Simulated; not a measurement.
**Li3Pb: a listed cell, distorted in several ways**

A set of self-consistent runs on Li3Pb under moves of single atoms, further strains and shifts, swapped elements, to map its energy surface near the listed cell.

Program: an electronic-structure code. Level of theory: DFT PBE, scalar-relativistic, plane waves, PAW. These are calculated values, not measurements.

2 further runs of the same task are left out: 1 that didn't finish, 1 set aside as unsound or not needed.

## Step 1: The structure to begin with

It takes space group Fm-3m (No. 225, cubic). The conventional cell has a = 6.687 Å, b = 6.687 Å, c = 6.687 Å, α = 90.00°, β = 90.00°, γ = 90.00°. Around Li (site symmetry m-3m) lie 8 Li at 2.90 Å. Around Li (site symmetry -43m) lie 4 Li at 2.90 Å and 4 Pb at 2.90 Å. Pb (site symmetry m-3m) has 8 Li at 2.90 Å as nearest neighbours.

As a file:

```cif
data_structure
_symmetry_space_group_name_H-M 'P 1'
_symmetry_Int_Tables_number 1
_cell_length_a 4.7284
_cell_length_b 4.7284
_cell_length_c 4.7284
_cell_angle_alpha 60.000
_cell_angle_beta 60.000
_cell_angle_gamma 60.000
_cell_volume 74.75
loop_
_atom_site_label
_atom_site_type_symbol
_atom_site_fract_x
_atom_site_fract_y
_atom_site_fract_z
_atom_site_occupancy
Li1 Li 0.50000 0.50000 0.50000 1
Li2 Li 0.25000 0.25000 0.25000 1
Li3 Li 0.75000 0.75000 0.75000 1
Pb1 Pb 0.00000 0.00000 0.00000 1
```

The structure comes from the Crystallography Open Database.

## Step 2: Substitution of an element, cell strained: Li → K, first probe

What differs from the listed cell: K takes all sites of Li, and lengths are scaled by 1.255 as a first guess of the size; strain xx, yy, zz, yz, xz, xy = -3.8, -3.8, -3.8, +0.0, +0.0, +0.0 %.

input.yaml

```yaml
crystal:
  lattice:
    - [0.0, 4.0372828739, 4.0372828739]
    - [4.0372828739, 0.0, 4.0372828739]
    - [4.0372828739, 4.0372828739, 0.0]
  atoms:
    - { symbol: K, position: [0.5, 0.5, 0.5] }
    - { symbol: K, position: [0.25, 0.25, 0.25] }
    - { symbol: K, position: [0.75, 0.75, 0.75] }
    - { symbol: Pb, position: [0.0, 0.0, 0.0] }
basis:
  ecutwfc: 420
kpoints:
  mp_grid: { grid: [4, 4, 4] }
hamiltonian:
  xc: pbe
scf:
  occupations: { method: gaussian, width: 0.1 }
output:
  forces: true
  stress: true
  eigenvalues: true
```

On the command line:

```console
$ dft run input.yaml --threads 1 --pin off --max-ram 1331MiB --backend cpu --events-out ev --progress --plain --runs-dir out
```

Output, shortened:

```text
Warning: RAYON_NUM_THREADS=1 ignored (pool sized by the plan → 1); use --threads N
[...]
Pseudopotentials: kind: paw
Pseudopotential: K, paw, valence charge 9, recommended cutoff 420 eV (normal), K.paw
Pseudopotential: Pb, paw, valence charge 14, recommended cutoff 420 eV (normal), Pb.paw
Functional definition: PBE
[...]
Crystal: 4 atoms, lattice volume = 131.613 Å³
Basis set: ecut = 420 eV, 2637 PW (Γ), exchange–correlation on 80×80×80 points (8 copies of the dense FFT grid, shifted against one another)
Bands: 25, of which v1, the nominal top of the filled ones, is band 21 counted from 1 (20 counted from 0)
Symmetry: 48 space group operations
Space group: Fm-3m (ITA 225), of the structure as read, at distance tolerance 5.1e-5 Å
k-points: 8 of 64
[...]
SCF iter   1: F=—  HF=-16519.246129 eV  |F-HF|=—  |Δ(HF+E_count)|=         —  Δρ=6.87e-4  dr2=7.62e-4  ethr=1.77e-3  ⟨swp⟩=7.5  Hψ=953  notcnv=0
[...]
SCF iter   6: F=-16519.245583 eV  HF=-16519.245583 eV  |F-HF|=5.66e-8  |Δ(HF+E_count)|=   4.03e-8  Δρ=4.95e-6  dr2=8.97e-8  ethr=2.44e-10  ⟨swp⟩=4.0  Hψ=943  notcnv=0
[...]
SCF converged after 6 iterations
Free energy (F): -16519.245583 eV
[...]
E sigma→0 (E₀):  -16519.221559 eV
Entropy (-TS):   -0.048049 eV (-12.012 meV/atom)
Fermi energy:    6.615694 eV
[...]
--- Forces (eV/Å), atoms counted from 1 ---
  atom   1  K      0.00000000    -0.00000000     0.00000000
  atom   2  K      0.00000000     0.00000000    -0.00000000
  atom   3  K     -0.00000000     0.00000000    -0.00000000
  atom   4  Pb    -0.00000000     0.00000000     0.00000000
[...]
--- Stress (GPa, compression-positive) ---
        5.334242       0.000000      -0.000000
        0.000000       5.334242      -0.000000
        0.000000      -0.000000       5.334242
  P = ⅓ Tr σ = 5.3342 GPa (53.342 kbar)
--- Band table (eV; the first three rows and the last of 8) ---
  k-point 0: bands = ["-25.1426", "-24.3496", "-24.3240", "-9.2767", "-9.2767", "-9.2767", "-9.2305", "-9.2305", "-8.6979", "-8.6979", "-8.6979", "-7.9272", "-7.9272", "-7.9272", "-7.7932", "-7.7932", "-7.7932", "-1.1625", "6.6532", "6.6532", "6.6532", "7.4352", "8.8971", "8.8971", "10.1239"]
[...]
```

It took 2.2 s on 1 thread of an Arm CPU, shared host; peak memory 0.34 GiB.

## Step 3: One element swapped, cell strained: Li → K

Edit input.yaml of step 2 so:

```diff
@@ -13,3 +13,3 @@
 kpoints:
-  mp_grid: { grid: [4, 4, 4] }
+  mp_grid: { grid: [10, 10, 10] }
 hamiltonian:
@@ -22 +22,6 @@
   eigenvalues: true
+  populations: true
+  write_density: true
+  write_potential: true
+  elf: true
+  volumetric_format: npy
```

On the command line:

```console
$ dft run input.yaml --threads 1 --pin off --max-ram 1331MiB --backend cpu --events-out ev --progress --plain --runs-dir out
```

Output, shortened:

```text
Warning: RAYON_NUM_THREADS=1 ignored (pool sized by the plan → 1); use --threads N
[...]
Pseudopotentials: kind: paw
Pseudopotential: K, paw, valence charge 9, recommended cutoff 420 eV (normal), K.paw
Pseudopotential: Pb, paw, valence charge 14, recommended cutoff 420 eV (normal), Pb.paw
Functional definition: PBE
[...]
Crystal: 4 atoms, lattice volume = 131.613 Å³
Basis set: ecut = 420 eV, 2637 PW (Γ), exchange–correlation on 80×80×80 points (8 copies of the dense FFT grid, shifted against one another)
Bands: 25, of which v1, the nominal top of the filled ones, is band 21 counted from 1 (20 counted from 0)
Symmetry: 48 space group operations
Space group: Fm-3m (ITA 225), of the structure as read, at distance tolerance 5.1e-5 Å
k-points: 47 of 1000
[...]
SCF iter   1: F=—  HF=-16519.224823 eV  |F-HF|=—  |Δ(HF+E_count)|=         —  Δρ=7.26e-4  dr2=9.65e-4  ethr=1.77e-3  ⟨swp⟩=7.0  Hψ=5892  notcnv=0
[...]
SCF converged after 6 iterations
Free energy (F): -16519.224749 eV
[...]
E sigma→0 (E₀):  -16519.198772 eV
Entropy (-TS):   -0.051955 eV (-12.989 meV/atom)
Fermi energy:    6.579112 eV
[...]
--- Forces (eV/Å), atoms counted from 1 ---
  atom   1  K      0.00000000    -0.00000000     0.00000000
  atom   2  K     -0.00000000     0.00000000     0.00000000
  atom   3  K      0.00000000     0.00000000     0.00000000
  atom   4  Pb    -0.00000000     0.00000000    -0.00000000
[...]
--- Stress (GPa, compression-positive) ---
        5.509692       0.000000      -0.000000
        0.000000       5.509692       0.000000
        0.000000       0.000000       5.509692
  P = ⅓ Tr σ = 5.5097 GPa (55.097 kbar)
--- Band table (eV; the first three rows and the last of 47) ---
[... band rows left out ...]
[...]
--- Löwdin populations: 4 sites ---
  site symbol       q [e]
     0      K      8.3782
     1      K      8.4276
     2      K      8.4276
     3     Pb     15.5360
  spilling = 0.005626 (of n_electrons = 41.000000)
```

Run time: 14 s. Hardware: 1 thread of an Arm CPU, shared host; peak memory 0.42 GiB.

Per atom:

```
atom  Löwdin electrons
  K1              8.38
  K2              8.43
  K3              8.43
 Pb4             15.54
```

The Löwdin counts miss 0.23 of the 41 electrons, which the atomic orbitals do not span, so they are no charges.

## Step 4: Changing settings: dr2_threshold 1.0e-11

Edit input.yaml of step 3 so:

```diff
@@ -18,10 +18,6 @@
   occupations: { method: gaussian, width: 0.1 }
+  convergence: { dr2_threshold: 1.0e-11 }
 output:
   forces: true
+  eigenvalues: true
   stress: true
-  eigenvalues: true
-  populations: true
-  write_density: true
-  write_potential: true
-  elf: true
-  volumetric_format: npy
```

On the command line:

```console
$ dft run input.yaml --threads 1 --pin off --max-ram 1331MiB --backend cpu --events-out ev --progress --plain --runs-dir out
```

Output, shortened:

```text
Warning: RAYON_NUM_THREADS=1 ignored (pool sized by the plan → 1); use --threads N
[...]
Pseudopotentials: kind: paw
Pseudopotential: K, paw, valence charge 9, recommended cutoff 420 eV (normal), K.paw
Pseudopotential: Pb, paw, valence charge 14, recommended cutoff 420 eV (normal), Pb.paw
Functional definition: PBE
[...]
Crystal: 4 atoms, lattice volume = 131.613 Å³
Basis set: ecut = 420 eV, 2637 PW (Γ), exchange–correlation on 80×80×80 points (8 copies of the dense FFT grid, shifted against one another)
Bands: 25, of which v1, the nominal top of the filled ones, is band 21 counted from 1 (20 counted from 0)
Symmetry: 48 space group operations
Space group: Fm-3m (ITA 225), of the structure as read, at distance tolerance 5.1e-5 Å
k-points: 47 of 1000
[...]
SCF iter   1: F=—  HF=-16519.224823 eV  |F-HF|=—  |Δ(HF+E_count)|=         —  Δρ=7.26e-4  dr2=9.65e-4  ethr=1.77e-3  ⟨swp⟩=7.0  Hψ=5892  notcnv=0
[...]
SCF iter  10: F=-16519.224749 eV  HF=-16519.224749 eV  |F-HF|=1.09e-11  |Δ(HF+E_count)|=  7.28e-12  Δρ=2.73e-8  dr2=5.29e-13  ethr=1.00e-12  ⟨swp⟩=4.4  Hψ=5401  notcnv=0
[...]
SCF converged after 10 iterations
Free energy (F): -16519.224749 eV
[...]
E sigma→0 (E₀):  -16519.198773 eV
Entropy (-TS):   -0.051953 eV (-12.988 meV/atom)
Fermi energy:    6.579207 eV
[...]
--- Forces (eV/Å), atoms counted from 1 ---
  atom   1  K      0.00000000    -0.00000000    -0.00000000
  atom   2  K     -0.00000000    -0.00000000     0.00000000
  atom   3  K     -0.00000000     0.00000000     0.00000000
  atom   4  Pb    -0.00000000     0.00000000     0.00000000
[...]
--- Stress (GPa, compression-positive) ---
        5.509911       0.000000       0.000000
       -0.000000       5.509911      -0.000000
       -0.000000       0.000000       5.509911
  P = ⅓ Tr σ = 5.5099 GPa (55.099 kbar)
--- Band table (eV; the first three rows and the last of 47) ---
[... band rows left out ...]
[...]
```

Wall time 12 s (1 thread of an Arm CPU, shared host); peak memory 0.43 GiB.

| run | ending | energy change | pressure (GPa) | gap (eV) | force (eV/Å) | cycles | time |
| --- | --- | --- | --- | --- | --- | --- | --- |
| step 3 | converged | 0 | 5.5 | 0.00 | 0.00 | 6 | 14 s |
| variant | converged | 0.0 meV/atom | 5.5 | 0.00 | 0.00 | 10 | 12 s |

With the changed convergence setting the energy agrees within 0.5 meV/atom.

## Step 5: A single atom displaced

The change: atom 3 (Li) moved by 0.05 Å.

input.yaml

```yaml
crystal:
  lattice:
    - [0.0, 3.3435, 3.3435]
    - [3.3435, 0.0, 3.3435]
    - [3.3435, 3.3435, 0.0]
  atoms:
    - { symbol: Li, position: [0.5, 0.5, 0.5] }
    - { symbol: Li, position: [0.25, 0.25, 0.25] }
    - { symbol: Li, position: [0.7580484522, 0.7507746374, 0.7517885449] }
    - { symbol: Pb, position: [0.0, 0.0, 0.0] }
basis:
  ecutwfc: 420
kpoints:
  mp_grid: { grid: [10, 10, 10] }
hamiltonian:
  xc: pbe
scf:
  occupations: { method: gaussian, width: 0.1 }
output:
  forces: true
  stress: true
  eigenvalues: true
```

On the command line:

```console
$ dft run input.yaml --threads 1 --pin off --max-ram 1331MiB --backend cpu --events-out ev --progress --plain --runs-dir out
```

Output, shortened:

```text
Warning: RAYON_NUM_THREADS=1 ignored (pool sized by the plan → 1); use --threads N
[...]
Pseudopotentials: kind: paw
Pseudopotential: Li, paw, valence charge 3, recommended cutoff 420 eV (normal), Li.paw
Pseudopotential: Pb, paw, valence charge 14, recommended cutoff 420 eV (normal), Pb.paw
Functional definition: PBE
[...]
Crystal: 4 atoms, lattice volume = 74.754 Å³
Basis set: ecut = 420 eV, 1459 PW (Γ), exchange–correlation on 64×64×64 points (8 copies of the dense FFT grid, shifted against one another)
Bands: 16, of which v1, the nominal top of the filled ones, is band 12 counted from 1 (11 counted from 0)
Symmetry: 1 space group operations
Space group: P1 (ITA 1), of the structure as read, at distance tolerance 4.2e-5 Å
k-points: 504 of 1000 (time reversal used)
[...]
SCF converged after 6 iterations
Free energy (F): -12521.789975 eV
[...]
E sigma→0 (E₀):  -12521.786741 eV
Entropy (-TS):   -0.006468 eV (-1.617 meV/atom)
Fermi energy:    5.370072 eV
[...]
--- Forces (eV/Å), atoms counted from 1 ---
  atom   1  Li     0.00406374     0.02040815     0.01823354
  atom   2  Li     0.00010412     0.00029795     0.00026427
  atom   3  Li    -0.02057385    -0.07129698    -0.06408903
  atom   4  Pb     0.01640701     0.05059503     0.04559483
[...]
--- Stress (GPa, compression-positive) ---
        0.133221       0.044234       0.048580
        0.044234       0.130636       0.022769
        0.048580       0.022769       0.131174
  P = ⅓ Tr σ = 0.1317 GPa (1.317 kbar)
--- Band table (eV; the first three rows and the last of 504) ---
  k-point 0: bands = ["-41.0931", "-40.6144", "-40.6078", "-10.8679", "-10.8669", "-10.8665", "-10.8285", "-10.8285", "-3.4259", "6.6601", "6.6913", "6.7054", "7.7172", "8.8853", "8.8873", "8.8904"]
[...]
```

Wall time 72 s (1 thread of an Arm CPU, shared host); peak memory 0.84 GiB.

(Part 1 of 2 ends here.)
